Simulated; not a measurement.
# TiPO4 (Cmcm): energies of magnetic orders, part 2 of 3

Aim: compare the state of TiPO4 (Cmcm) with parallel moments with one other state at the same geometry.

DFT PBE+U (U_eff = 3 eV on Ti 3d), scalar-relativistic, plane waves, PAW.

## (3) Antiferromagnetic, in the cell as typed

The input, input.yaml:

```yaml
crystal:
  lattice:
    - [2.654405276, -4.0176905251, 0.0]
    - [2.654405276, 4.0176905251, 0.0]
    - [0.0, 0.0, 6.6529362421]
  atoms:
    - { symbol: Ti, position: [0.0, 0.0, 0.0], spin: 1.0 }
    - { symbol: Ti, position: [0.0, 0.0, 0.5], spin: -1.0 }
    - { symbol: P, position: [0.6532023851, 0.3467976149, 0.25] }
    - { symbol: P, position: [0.3467976149, 0.6532023851, 0.75] }
    - { symbol: O, position: [0.7853136603, 0.701761617, 0.25] }
    - { symbol: O, position: [0.2146863397, 0.298238383, 0.75] }
    - { symbol: O, position: [0.701761617, 0.7853136603, 0.75] }
    - { symbol: O, position: [0.298238383, 0.2146863397, 0.25] }
    - { symbol: O, position: [0.7601392601, 0.2398607399, 0.0589331248] }
    - { symbol: O, position: [0.2398607399, 0.7601392601, 0.5589331248] }
    - { symbol: O, position: [0.2398607399, 0.7601392601, 0.9410668752] }
    - { symbol: O, position: [0.7601392601, 0.2398607399, 0.4410668752] }
basis:
  ecutwfc: 420
  ecutrho_ratio: 4
kpoints:
  mp_grid: { grid: [4, 4, 4] }
hamiltonian:
  xc: pbe
  hubbard: { sites: [{ species: Ti, l: d, u_eff: 3.0 }] }
scf:
  occupations: { method: gaussian, width: 0.05 }
  lower_state_search: "off"
output:
  forces: true
  stress: true
  eigenvalues: true
  populations: true
  hubbard: { sites: [{ species: Ti, l: d }] }
magnetization:
  spin_polarized: true
checkpoint:
  read: start.run
  write: ck
  compress: false
  write_wavefunctions: false
  write_every: 100000
```

start.run holds the state that an earlier run reached from these same starting moments.

Launch:

```
$ dft run input.yaml --threads 8 --pin off --max-ram 22528MiB --backend cpu --events-out ev --progress --plain --runs-dir out
```

The program printed:

```text
Warning: RAYON_NUM_THREADS=8 ignored (pool sized by the plan → 8); use --threads N
Ti: projections on atomic orbitals take those of the free atom [Ne] 3s2 3p6 3d2 4s2, of charge +0.00 (hamiltonian.pseudopotentials.projection_atoms); the dataset's partial waves leave at most 4.1e-7 of an orbital's norm unspanned inside its sphere
P: projections on atomic orbitals take those of the free atom [Ne] 3s2 3p3, of charge +0.00 (hamiltonian.pseudopotentials.projection_atoms); the dataset's partial waves leave at most 1.0e-7 of an orbital's norm unspanned inside its sphere
O: projections on atomic orbitals take those of the free atom [He] 2s2 2p4, of charge +0.00 (hamiltonian.pseudopotentials.projection_atoms); the dataset's partial waves leave at most 1.9e-8 of an orbital's norm unspanned inside its sphere
Engine: dft, x86_64-unknown-linux-gnu
Pseudopotentials: kind: paw
Pseudopotential: Ti, paw, valence charge 12, recommended cutoff 420 eV (normal), Ti.paw
Pseudopotential: P, paw, valence charge 5, recommended cutoff 420 eV (normal), P.paw
Pseudopotential: O, paw, valence charge 6, recommended cutoff 420 eV (normal), O.paw
Functional definition: PBE
  parameter kappa = 0.804
  parameter beta = 0.06672455060314922
  exchange = pbe_x(kappa = kappa, mu = beta*pi^2/3)
  correlation = pbe_c(beta = beta)
Crystal: 12 atoms, lattice volume = 141.902 Å³
Basis set: ecut = 420 eV, 2759 PW (Γ), exchange–correlation on 72×72×90 points (8 copies of the dense FFT grid, shifted against one another)
Bands: 54, of which v1, the nominal top of the filled ones, is band 41 counted from 1 (40 counted from 0)
Symmetry: 4 space group operations
Space group: C2/m (ITA 12), of the structure as read, at distance tolerance 5.2e-5 Å
Magnetic group: BNS 63.463 (UNI 561), of the structure as read, at distance tolerance 5.2e-5 Å
k-points: 24 of 64
Non-local potential: Ti, projectors of the file, l = 0: 3, l = 1: 2, l = 2: 3, l = 3: 1
Non-local potential: P, projectors of the file, l = 0: 2, l = 1: 2, l = 2: 2
Non-local potential: O, projectors of the file, l = 0: 2, l = 1: 2, l = 2: 1
PAW form: soft (Blöchl's): semilocal exchange-correlation on the pseudo side does not see the compensation charge
PAW one-centre angular grid: Ti, 590 points (default); XC on 64 Gauss nodes
PAW one-centre angular grid: P, 110 points (default); XC on 64 Gauss nodes
PAW one-centre angular grid: O, 110 points (default); XC on 64 Gauss nodes
Initial density: read from a saved state, or passed on in memory by an earlier SCF of this step, an earlier step, the calling program or the single point that the run made first
Stability of the state it starts from, as read at its close in the collinear treatment: not read negative (Ritz values of 1 − χ₀K, real part plus size of imaginary part, from 0.15 to 0.17, by its mixing steps under the symmetry group of the SCF that read it); its run was given moments
Starting moments: Σ|m| = 2 μB on 2 of 12 sites; this step starts from the density that it was given
Initial wavefunctions: pseudopotential atomic-orbital guess
Functional: x = pbe(κ = 0.804, μ = 0.2195149727645171), c = pbe(β = 0.06672455060314922)
iter 1 solved again at ethr=4.84e-7 eV; its pass at ethr=3.10e-3 eV (dr2=3.97e-4 eV) is discarded
SCF iter   1: F=—  HF=-11057.016880 eV  |F-HF|=—  |Δ(HF+E_count)|=         —  Δρ=1.27e-5 (↑1.27e-5 ↓1.27e-5)  dr2=4.89e-7  dr2_m=1.00e-8  M=0.000 μB ∫|m|=2.153 μB  β_m=0.30  ethr=4.84e-7  ⟨swp⟩=3.8  Hψ=20081  notcnv=0
eigensolver tolerance schedule: the retry pair's looser diagonalisation over-reported the residual by 811.22 of it (diagonalisation noise at 0.15 of the residual, at the tolerance the schedule requests for it); recorded, not acted on — ethr = c·dr2/N_el stays at c = 1.0e-1
preconditioner: auto → Resta (q_TF=auto, 2.490 Å⁻¹)  ε∞=4.8  [insulator: Δε(μ)=2.700 eV  Ē_g=13.037 eV  σ=0.050 eV  W_gap=1.00  n_scr=36 (ndim 8)  ℏωp=25.3 eV  f_vac=0.089  D(μ)=0.00/eV (n_scr^D=0)  ε∞_Penn≈4.8]
spin=Collinear: Resta preconditioning applied to the charge; magnetization (m = ρ↑ − ρ↓) channel mixes plain (no charge-response kernel on spin).
SCF iter   2: F=—  HF=-11057.016881 eV  |F-HF|=—  |Δ(HF+E_count)|=   1.29e-6  Δρ=7.95e-6 (↑7.94e-6 ↓7.95e-6)  dr2=1.09e-7  dr2_m=5.20e-9  M=0.000 μB ∫|m|=2.153 μB  β_m=0.42  ethr=5.96e-10  ⟨swp⟩=3.0  Hψ=4688  notcnv=0
SCF iter   3: F=-11057.016881 eV  HF=-11057.016881 eV  |F-HF|=6.55e-8  |Δ(HF+E_count)|=   2.12e-7  Δρ=3.78e-6 (↑3.78e-6 ↓3.78e-6)  dr2=3.06e-8  dr2_m=1.54e-9  M=0.000 μB ∫|m|=2.153 μB  ethr=1.22e-10  ⟨swp⟩=8.6  Hψ=9486  notcnv=0
SCF 1 converged in 3 iterations: F = -11057.016881 eV  dr2 = 3.06e-8
SCF converged after 3 iterations
Magnetization: 0.0000 μB (41.0000 up, 41.0000 down)
Absolute magnetization: 2.1285 μB (∫|ρ↑−ρ↓|, with the PAW one-centre terms)
Spin contamination: 0.9939 ħ² per cell (⟨S²⟩ above its minimum at these occupations)
Per-site moments (μB) at R_I (Å): [(0.7019736886128104, 0.8113246839742133), (-0.7019737653523349, 0.8113246839742133), (9.242370396855478e-9, 0.6329148848910933), (9.242370426623442e-9, 0.632914884891093), (-1.5183335862326457e-8, 0.6487191023044685), (-1.5183335997965373e-8, 0.6487191023044684), (-1.5183335965476008e-8, 0.6487191023044685), (-1.5183335933813734e-8, 0.6487191023044684), (-0.008238726032334628, 0.6329148848910933), (0.008238772336301273, 0.632914884891093), (-0.008238726032334533, 0.6329148848910933), (0.008238772336301258, 0.6329148848910933)]
Free energy (F): -11057.016881 eV
Harris-Foulkes:  -11057.016881 eV  (|F-HF|=6.55e-8)
Internal energy: -11057.016881 eV  (E = F + TS)
E sigma→0 (E₀):  -11057.016881 eV
Fermi energy:    7.955690 eV
--- Per-component energies (eV) ---
  E_band       = -603.967293
  E_kinetic    = 2112.299103
  E_local      = -5623.070945  (includes V_loc(G=0)·N_el)
  E_nonlocal   = 458.366956
  E_hartree    = 2107.605344
  E_xc         = -912.836338
  E_vxc        = -1124.494903  (∫ρ·V_xc dr)
  E_hubbard    = 3.030200  (on-site DFT+U / exact-exchange correction)
  E_vhub       = -0.464892  (the Hubbard potential's part of the band-sum identity)
  E_paw        = -4499.373855  (= ΣΔE_a)
  E_vpaw       = -641.838940  (= ΣTr[D̂ρ^β])
  E_aug_tail   = 0.020370  (compensation charges beyond the density's cutoff)
  E_ewald      = -4703.057715
  E_smearing   = -0.000000  (= −TS)
  E_closure    = -0.000000  (closes the sum)
  Σ components = -11057.016881   (vs F -11057.016881, Δ=0.00e0)
--- Forces (eV/Å), atoms counted from 1 ---
  atom   1  Ti     0.00000000     0.00000000     0.00000000
  atom   2  Ti     0.00000000     0.00000000     0.00000000
  atom   3  P      0.00000000    -0.01697060    -0.00000184
  atom   4  P      0.00000000     0.01697060     0.00000184
  atom   5  O     -0.03469126    -0.00369874    -0.00000118
  atom   6  O      0.03469126     0.00369874     0.00000118
  atom   7  O     -0.03469126     0.00369874     0.00000118
  atom   8  O      0.03469126    -0.00369874    -0.00000118
  atom   9  O      0.00000000     0.01239255    -0.00994989
  atom  10  O      0.00000000    -0.01238821    -0.00995006
  atom  11  O      0.00000000    -0.01239255     0.00994989
  atom  12  O      0.00000000     0.01238821     0.00995006
  max |Σ_I F_I| component: 0.00e0 eV/Å
--- Stress (GPa, compression-positive) ---
        0.315316       0.000000       0.000000
        0.000000       0.085237      -0.000002
        0.000000      -0.000003      -0.661875
  P = ⅓ Tr σ = -0.0871 GPa (-0.871 kbar)
--- Band table (eV; the first three rows and the last of 48) ---
  k-point 0 ↑: bands = ["-50.9527", "-50.0802", "-27.3993", "-27.1255", "-27.0925", "-27.0614", "-25.9143", "-25.8884", "-14.8584", "-14.4401", "-12.3088", "-12.1942", "-12.1383", "-12.0909", "-11.9383", "-11.7611", "-2.9251", "-2.0672", "-0.0737", "-0.0581", "0.0656", "0.2613", "0.4958", "0.6962", "1.9338", "2.0852", "2.3901", "2.6840", "2.8592", "2.9807", "3.0612", "3.8099", "3.8627", "4.0683", "4.2216", "4.5702", "4.6137", "5.3312", "5.3723", "5.5070", "6.2698", "9.5782", "9.6655", "10.0968", "10.2514", "10.4352", "11.1664", "11.2046", "11.2396", "11.6004", "12.1105", "14.3254", "14.4982", "15.4862"]
  k-point 1 ↑: bands = ["-50.9531", "-50.0800", "-27.3992", "-27.1251", "-27.0910", "-27.0613", "-25.9165", "-25.8884", "-14.8046", "-14.5108", "-12.2395", "-12.1856", "-12.1459", "-12.0883", "-11.9409", "-11.8146", "-2.8124", "-2.2084", "-0.0093", "0.0173", "0.1036", "0.2573", "0.3780", "0.5521", "2.1246", "2.1413", "2.4048", "2.5490", "2.7163", "3.2400", "3.3329", "3.5833", "3.8109", "3.9446", "4.3359", "4.5256", "4.5581", "5.0760", "5.4793", "5.5102", "6.3096", "9.5837", "9.6690", "10.0986", "10.2435", "10.5853", "11.1154", "11.1857", "11.4020", "11.5229", "12.1778", "13.9485", "14.5083", "15.4873"]
  k-point 2 ↑: bands = ["-50.9535", "-50.0798", "-27.3991", "-27.1247", "-27.0895", "-27.0612", "-25.9188", "-25.8884", "-14.6671", "-14.6646", "-12.1673", "-12.1633", "-12.1224", "-12.1163", "-11.9202", "-11.9090", "-2.5482", "-2.4995", "0.1284", "0.1538", "0.1716", "0.2447", "0.2579", "0.2630", "2.2872", "2.2972", "2.3574", "2.4125", "2.9611", "3.0564", "3.6000", "3.6374", "3.6605", "3.6653", "4.4807", "4.5096", "4.6812", "4.6856", "5.5065", "5.5162", "6.3440", "9.5895", "9.6726", "10.0995", "10.2356", "10.8326", "11.0070", "11.1671", "11.3790", "11.4494", "12.8941", "12.9635", "14.9862", "14.9995"]
  k-point 23 ↓: bands = ["-50.9534", "-50.0799", "-27.4026", "-27.1284", "-27.0888", "-27.0619", "-25.9179", "-25.8893", "-14.5068", "-14.5051", "-12.2424", "-12.2385", "-12.1929", "-12.1887", "-12.0246", "-12.0240", "-2.3283", "-2.2763", "-0.3055", "-0.2714", "0.6351", "0.7032", "0.7972", "0.8030", "2.1562", "2.1850", "2.2587", "2.2738", "2.6717", "2.7961", "3.3978", "3.4082", "3.5702", "3.5877", "4.7346", "4.7706", "4.7955", "4.8470", "5.0742", "5.0901", "6.2549", "9.3969", "9.6330", "9.9217", "10.1635", "10.7771", "10.8916", "11.2025", "11.2973", "11.4930", "14.8047", "14.8365", "15.2074", "15.3085"]
Occupation matrices written to <dir>
--- Löwdin populations: 12 sites ---
  site symbol       q [e]    m [muB]
     0     Ti     10.5489     1.0080
     1     Ti     10.5489    -1.0080
     2      P      2.8403     0.0000
     3      P      2.8403     0.0000
     4      O      6.8001    -0.0000
     5      O      6.8001    -0.0000
     6      O      6.8001    -0.0000
     7      O      6.8001    -0.0000
     8      O      6.7805    -0.0119
     9      O      6.7805     0.0119
    10      O      6.7805    -0.0119
    11      O      6.7805     0.0119
  spilling = 0.010966 (of n_electrons = 82.000000)
--- Occupation matrices: 2 shells (run DFT+U table (all-electron-ortho-atomic); ε = 8.56e-3) ---
  Ti0 d_3D: site group C2h (2/m)
  Ti0 d_3D up     Tr n = 1.5879  λ = 0.095 0.110 0.163 0.232 0.988  [yz 0.77 Ag(1.00) | xy 0.89 Bg(1.00) | xz 0.89 Bg(1.00) | x2-y2 0.55 Ag(1.00) | z2 0.73 Ag(1.00)]
  Ti0 d_3D dn     Tr n = 0.5872  λ = 0.038 0.085 0.095 0.153 0.215  [z2 0.75 Ag(1.00) | yz 0.77 Ag(1.00) | xy 0.92 Bg(1.00) | xz 0.92 Bg(1.00) | x2-y2 0.57 Ag(1.00)]
  Ti1 d_3D: site group C2h (2/m)
  Ti1 d_3D up     Tr n = 0.5872  λ = 0.038 0.085 0.095 0.153 0.215  [z2 0.75 Ag(1.00) | yz 0.77 Ag(1.00) | xy 0.92 Bg(1.00) | xz 0.92 Bg(1.00) | x2-y2 0.57 Ag(1.00)]
  Ti1 d_3D dn     Tr n = 1.5879  λ = 0.095 0.110 0.163 0.232 0.988  [yz 0.77 Ag(1.00) | xy 0.89 Bg(1.00) | xz 0.89 Bg(1.00) | x2-y2 0.55 Ag(1.00) | z2 0.73 Ag(1.00)]
  Tr n, λ and their labels are of the run-group-symmetrised matrices; stabiliser: 8 of 16 elements of G0×{1,Θ} (closed), max defect 9.1e-6 at τ = 1.8e-3
```

Wall time 3 s (8 threads of Intel Xeon Platinum 8375C at 2.90GHz (Ice Lake), shared host); peak memory 0.98 GiB.

Read off: volume 11.825 Å³/atom, pressure -0.09 GPa, gap on the mesh 2.70 eV, moments in the atoms' spheres Ti 0.70, -0.70 μB.

In this order, neighbours among magnetic atoms: 0 of 2 parallel, 6 of 6 parallel (shell by shell, nearest first).

## (4) Comparison

| order | above the lowest (meV/atom) | largest moment (μB) | pressure (GPa) | gap on the mesh (eV) | order kept |
| --- | --- | --- | --- | --- | --- |
| ferromagnetic | 1.7 | 0.71 | 0.0 | 2.57 | yes |
| antiferromagnetic, in the cell as typed | 0.0 | 0.70 | -0.1 | 2.70 | yes |

The first row is the run of the earlier session that started with parallel moments (-921.4164 eV/atom).

The work goes on in this order: antiferromagnetic, in the cell as typed, the lowest.

[end of part 2 of 3]
